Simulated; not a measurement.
# C2H6AlFO: single points with varied inputs, part 2 of 2

Gaussian basis; the settings change from run to run. Earlier steps stand in the parts before.

### Step 6. PBE0/def2-SVP

Options: charge +1, multiplicity 2, restricted open-shell orbitals, high accuracy, the search for lower states set to off.

in.yaml reads:

```yaml
crystal:
  periodic: [false, false, false]
  atoms:
    - {symbol: C, position_ang: [-1.898037, 1.184575, -0.261317]}
    - {symbol: O, position_ang: [-0.945301, 0.193934, -0.003919]}
    - {symbol: Al, position_ang: [0.726557, 0.070114, -0.063698]}
    - {symbol: C, position_ang: [1.633346, -1.568929, 0.399671]}
    - {symbol: F, position_ang: [1.585706, 1.402572, -0.534757]}
    - {symbol: H, position_ang: [-2.585332, 0.849055, -1.044794]}
    - {symbol: H, position_ang: [-2.487098, 1.381488, 0.640355]}
    - {symbol: H, position_ang: [-1.444463, 2.128079, -0.585872]}
    - {symbol: H, position_ang: [2.210456, -1.948218, -0.448244]}
    - {symbol: H, position_ang: [2.341786, -1.406422, 1.216559]}
    - {symbol: H, position_ang: [0.927778, -2.343147, 0.706416]}
basis:
  gaussian: {orbitals: def2-SVP}
total_charge: 1
magnetization: {spin_polarized: false, initial_magnetization: 1}
hamiltonian: {xc: {name: PBE0}}
accuracy: high
scf: {lower_state_search: off}
output: {forces: true}
```

Started as:

```console
$ dft run in.yaml --threads 4 --pin off --events-out ev --progress --plain --max-ram 10444MiB
```

The log of the run, cut to the lines that bear on the results:

```text
Functional definition: PBE0
  name "PBE0"
  cite "Adamo & Barone, J. Chem. Phys. 110, 6158 (1999) doi:10.1063/1.478522"
  cite "Perdew, Burke & Ernzerhof, Phys. Rev. Lett. 77, 3865 (1996) doi:10.1103/PhysRevLett.77.3865"
  parent pbe
[...]
2412 factors; integrals over basis functions are off by at most 1.8e-8 eV
[...]
mean field -13507.63734275 eV, -496.3965165408 hartree, gradient 2.4e-8 eV, S^2 0.750000; 0 other end points of the search recorded, 0 dependent functions left out
[...]
reference -13507.63734594 eV, -496.3965166579 hartree; 24, 23 occupied and 80, 81 virtual orbitals, 2412 factors
Total energy: -13507.63734594 eV, -496.3965166579 hartree
Atom 0 at    -1.898037     1.184575    -0.261317 Å, force     2.055247     0.420943     0.816213 eV/Å
Atom 1 at    -0.945301     0.193934    -0.003919 Å, force    -3.971509     0.891193    -0.692483 eV/Å
Atom 2 at     0.726557     0.070114    -0.063698 Å, force     3.577980     0.022727    -0.267742 eV/Å
Atom 3 at     1.633346    -1.568929     0.399671 Å, force     0.148709    -0.638808     0.498198 eV/Å
Atom 4 at     1.585706     1.402572    -0.534757 Å, force    -0.449730    -0.158064     0.028787 eV/Å
Atom 5 at    -2.585332     0.849055    -1.044794 Å, force    -0.636342    -0.693373    -0.353266 eV/Å
Atom 6 at    -2.487098     1.381488     0.640355 Å, force    -0.660675    -0.335067     0.382112 eV/Å
Atom 7 at    -1.444463     2.128079    -0.585872 Å, force     0.192743     0.055982    -0.206154 eV/Å
Atom 8 at     2.210456    -1.948218    -0.448244 Å, force     0.092385     0.253851    -0.579597 eV/Å
Atom 9 at     2.341786    -1.406422     1.216559 Å, force     0.123733     0.287631     0.253133 eV/Å
Atom 10 at     0.927778    -2.343147     0.706416 Å, force    -0.472542    -0.107015     0.120799 eV/Å
Dipole moment:    -0.809663    -0.240371     0.068998 e Å
Checks for a lower state left out: stability, starts, cluster_reference, orbital_swaps, neighbouring_geometries, increment
```

Run time: 4.8 s. Hardware: 4 threads of Arm Neoverse V2, shared host.

Largest force 4.129 eV/Å.

### Step 7. r2SCAN/def2-TZVPD

Set apart from the defaults: D3(BJ) dispersion, high accuracy.

Changes to in.yaml since step 6:

```diff
@@ -15,8 +15,5 @@
 basis:
-  gaussian: {orbitals: def2-SVP}
-total_charge: 1
-magnetization: {spin_polarized: false, initial_magnetization: 1}
-hamiltonian: {xc: {name: PBE0}}
+  gaussian: {orbitals: def2-TZVPD}
+hamiltonian: {xc: {name: r2SCAN}, dispersion: d3bj}
 accuracy: high
-scf: {lower_state_search: off}
 output: {forces: true}
```

Launched as before.

The log of the run, cut to the lines that bear on the results:

```text
Warning: the engine holds no damping parameters fitted to this dispersion correction and functional, so the run takes those fitted to r2scan beside the three-body term, which d3bj leaves out (hamiltonian.dispersion, under Limitations)
Functional definition: r2SCAN
  name "r2SCAN"
  cite "Furness, Kaplan, Ning, Perdew & Sun, J. Phys. Chem. Lett. 11, 8208 (2020) doi:10.1021/acs.jpclett.0c02405"
  cite "Furness, Kaplan, Ning, Perdew & Sun, J. Phys. Chem. Lett. 11, 9248 (2020) doi:10.1021/acs.jpclett.0c03077"
  parent r2scan
[...]
4130 factors; integrals over basis functions are off by at most 5.9e-9 eV
[...]
mean field -13535.39389200 eV, -497.4165509117 hartree, gradient 4.7e-8 eV, S^2 0.000000; 0 other end points of the search recorded, 0 dependent functions left out
[...]
reference -13535.39389344 eV, -497.4165509643 hartree; 24, 24 occupied and 227, 227 virtual orbitals, 4130 factors
Total energy: -13535.44154256 eV, -497.4183020372 hartree
Atom 0 at    -1.898037     1.184575    -0.261317 Å, force    -0.215367     0.221762    -0.058111 eV/Å
Atom 1 at    -0.945301     0.193934    -0.003919 Å, force     0.135495    -0.233742     0.065836 eV/Å
Atom 2 at     0.726557     0.070114    -0.063698 Å, force     0.048592    -0.064895     0.019838 eV/Å
Atom 3 at     1.633346    -1.568929     0.399671 Å, force    -0.041279     0.052365    -0.015194 eV/Å
Atom 4 at     1.585706     1.402572    -0.534757 Å, force     0.032064     0.055828    -0.020236 eV/Å
Atom 5 at    -2.585332     0.849055    -1.044794 Å, force    -0.006555    -0.008856    -0.009427 eV/Å
Atom 6 at    -2.487098     1.381488     0.640355 Å, force    -0.004750    -0.001994     0.013661 eV/Å
Atom 7 at    -1.444463     2.128079    -0.585872 Å, force     0.018168     0.020764    -0.007532 eV/Å
Atom 8 at     2.210456    -1.948218    -0.448244 Å, force     0.010904    -0.013778     0.009881 eV/Å
Atom 9 at     2.341786    -1.406422     1.216559 Å, force     0.009645    -0.016628    -0.001146 eV/Å
Atom 10 at     0.927778    -2.343147     0.706416 Å, force     0.013082    -0.010825     0.002430 eV/Å
Dipole moment:    -0.120156    -0.165829     0.058910 e Å
```

It took 18 s on 4 threads of Arm Neoverse V2, shared host; peak memory 1.7 GiB.

Largest force 0.315 eV/Å, dipole 1.02 D.

### Step 8. HF/def2-mTZVPP

This run has coordinates scaled by 1.12, density fitting with cc-pVTZ-jkfit, high accuracy.

in.yaml reads:

```yaml
crystal:
  periodic: [false, false, false]
  atoms:
    - {symbol: C, position_ang: [-2.125801, 1.326723, -0.292675]}
    - {symbol: O, position_ang: [-1.058737, 0.217206, -0.004389]}
    - {symbol: Al, position_ang: [0.813744, 0.078528, -0.071342]}
    - {symbol: C, position_ang: [1.829348, -1.757201, 0.447632]}
    - {symbol: F, position_ang: [1.775990, 1.570880, -0.598928]}
    - {symbol: H, position_ang: [-2.895572, 0.950942, -1.170169]}
    - {symbol: H, position_ang: [-2.785549, 1.547267, 0.717197]}
    - {symbol: H, position_ang: [-1.617798, 2.383449, -0.656177]}
    - {symbol: H, position_ang: [2.475711, -2.182004, -0.502033]}
    - {symbol: H, position_ang: [2.622801, -1.575193, 1.362547]}
    - {symbol: H, position_ang: [1.039111, -2.624325, 0.791186]}
basis:
  gaussian: {orbitals: def2-mTZVPP, fitting: {mean_field: cc-pVTZ-jkfit}}
hamiltonian: {xc: {name: HF}}
accuracy: high
```

Same command.

The log of the run:

```text
Functional definition: HF
  name "HF"
  cite "Fock, Z. Phys. 61, 126 (1930) doi:10.1007/BF01340294"
  parent pbe
  exchange = exact_x
  correlation = 0
617 factors; integrals over basis functions are off by at most 2.7e-1 eV
mean field evaluation 1: about -13479.9509 eV, gradient 4.9e1 eV
mean field evaluation 2: about -13482.5104 eV, gradient 3.8e1 eV
mean field evaluation 4: about -13484.7533 eV, gradient 1.7e0 eV
mean field evaluation 8: about -13484.7600 eV, gradient 2.2e-8 eV
mean field -13484.76002242 eV, -495.5557905255 hartree, gradient 2.2e-8 eV, S^2 0.000000; 0 other end points of the search recorded, 0 dependent functions left out
reference -13484.76002242 eV, -495.5557905255 hartree; 24, 24 occupied and 114, 114 virtual orbitals, 617 factors
Total energy: -13484.76002242 eV, -495.5557905255 hartree
```

Wall time 0.35 s (4 threads of Arm Neoverse V2, shared host).

### Step 9. wB97X-V/cc-pVTZ-DK

Set apart from the defaults: charge +1, multiplicity 2.

in.yaml reads:

```yaml
crystal:
  periodic: [false, false, false]
  atoms:
    - {symbol: C, position_ang: [-1.898037, 1.184575, -0.261317]}
    - {symbol: O, position_ang: [-0.945301, 0.193934, -0.003919]}
    - {symbol: Al, position_ang: [0.726557, 0.070114, -0.063698]}
    - {symbol: C, position_ang: [1.633346, -1.568929, 0.399671]}
    - {symbol: F, position_ang: [1.585706, 1.402572, -0.534757]}
    - {symbol: H, position_ang: [-2.585332, 0.849055, -1.044794]}
    - {symbol: H, position_ang: [-2.487098, 1.381488, 0.640355]}
    - {symbol: H, position_ang: [-1.444463, 2.128079, -0.585872]}
    - {symbol: H, position_ang: [2.210456, -1.948218, -0.448244]}
    - {symbol: H, position_ang: [2.341786, -1.406422, 1.216559]}
    - {symbol: H, position_ang: [0.927778, -2.343147, 0.706416]}
basis:
  gaussian: {orbitals: cc-pVTZ-DK}
total_charge: 1
magnetization: {spin_polarized: true, initial_magnetization: 1}
hamiltonian: {xc: {name: wB97X-V}}
```

Same command.

The log of the run, cut to the lines that bear on the results:

```text
Functional definition: wB97X-V
  name "wB97X-V"
  cite "Mardirossian & Head-Gordon, Phys. Chem. Chem. Phys. 16, 9904 (2014) doi:10.1039/C3CP54374A"
  cite "Becke, J. Chem. Phys. 107, 8554 (1997) doi:10.1063/1.475007"
  cite "Vydrov & Van Voorhis, J. Chem. Phys. 133, 244103 (2010) doi:10.1063/1.3521275"
[...]
      + integral(e_c_pw_opposite_spin*poly(b97_u_opposite, cos0, cos1)) + vv10(b, c)
1287 factors; their error is unknown
321 factors; integrals over basis functions are off by at most 1.1e-5 eV
[...]
mean field -13541.74661840 eV, -497.6500093006 hartree, gradient 9.9e-6 eV, S^2 0.754391; 4 other end points of the search recorded, 0 dependent functions left out
reference -13541.74661613 eV, -497.6500092172 hartree; 24, 23 occupied and 214, 215 virtual orbitals, 1287 factors
Total energy: -13541.74661613 eV, -497.6500092172 hartree
Relativity: scalar
```

It took 30 s on 4 threads of Arm Neoverse V2, shared host; peak memory 1.3 GiB.

⟨S²⟩ 0.754.

### Step 10. PBE/def2-TZVPD

This run has density fitting with cc-pVTZ-jkfit.

Changes to in.yaml since step 9:

```diff
@@ -15,5 +15,3 @@
 basis:
-  gaussian: {orbitals: cc-pVTZ-DK}
-total_charge: 1
-magnetization: {spin_polarized: true, initial_magnetization: 1}
-hamiltonian: {xc: {name: wB97X-V}}
+  gaussian: {orbitals: def2-TZVPD, fitting: {mean_field: cc-pVTZ-jkfit}}
+hamiltonian: {xc: {name: PBE}}
```

The command is unchanged.

The log of the run:

```text
Functional definition: PBE
  name "PBE"
  cite "Perdew, Burke & Ernzerhof, Phys. Rev. Lett. 77, 3865 (1996) doi:10.1103/PhysRevLett.77.3865"
  parent pbe
  parameter kappa = 0.804
  parameter beta = 0.06672455060314922
  exchange = pbe_x(kappa = kappa, mu = beta*pi^2/3)
  correlation = pbe_c(beta = beta)
617 factors; integrals over basis functions are off by at most 8.4e-1 eV
mean field evaluation 1: about -13508.4394 eV, gradient 9.9e1 eV
mean field evaluation 2: about -13446.2152 eV, gradient 1.9e2 eV
mean field evaluation 4: about -13527.5100 eV, gradient 1.5e1 eV
mean field evaluation 8: about -13527.9185 eV, gradient 8.7e-2 eV
mean field evaluation 16: about -13527.9204 eV, gradient 2.6e-5 eV
mean field -13527.92038569 eV, -497.1419046202 hartree, gradient 2.6e-5 eV, S^2 0.000000; 0 other end points of the search recorded, 0 dependent functions left out
reference -13527.92044517 eV, -497.1419068063 hartree; 24, 24 occupied and 227, 227 virtual orbitals, 617 factors
Total energy: -13527.92044517 eV, -497.1419068063 hartree
```

Wall time 1.6 s (4 threads of Arm Neoverse V2, shared host).

### Step 11. The runs in one table

```tsv
level	charge	multiplicity	geometry	functions	energy (eV)	time
LC-wPBE/def2-TZVPP	0	1	shaken	250	-13531.199	1.8 s
wB97X/cc-pVTZ-DK	0	1	shaken	238	-13545.411	6.5 s
PBEsol/pcseg-2	0	1	scaled	238	-13490.064	1.7 s
wB97X-V/ANO-RCC-VTZP	0	1	relaxed	238	-13553.243	15 s
PBE0/def2-SVP	1	2	relaxed	104	-13507.637	4.8 s
r2SCAN/def2-TZVPD	0	1	relaxed	251	-13535.442	18 s
HF/def2-mTZVPP	0	1	scaled	138	-13484.760	0.35 s
wB97X-V/cc-pVTZ-DK	1	2	relaxed	238	-13541.747	30 s
PBE/def2-TZVPD	0	1	relaxed	251	-13527.920	1.6 s
```

### Step 12. What came out

The summary covers parts 1 to 2.

| quantity | value |
| --- | --- |
| runs | 9 |
| quickest | HF/def2-mTZVPP, 0.35 s |
| slowest | wB97X-V/cc-pVTZ-DK, 30 s |
| spread of total energies, same state and geometry | 25.3 eV |
| dipole, same state and geometry | 1.01 to 1.02 D |

**Reading.** Run time spans a factor of 86, from HF/def2-mTZVPP to wB97X-V/cc-pVTZ-DK. The jobs differ in tasks and options as well as level. The totals spread over 25 eV; they can't be compared across methods or bases. Some of these runs are scalar-relativistic and others not, which shifts the totals of all-electron atoms past neon by eV; core potentials, where a basis has them, take the core out of the total altogether. At the PBE0-D4/def2-TZVP geometry and in the same state, runs without warnings or point charges leave forces up to 0.37 eV/Å (wB97X-V/ANO-RCC-VTZP), against 26.1 eV/Å where the atoms were moved.
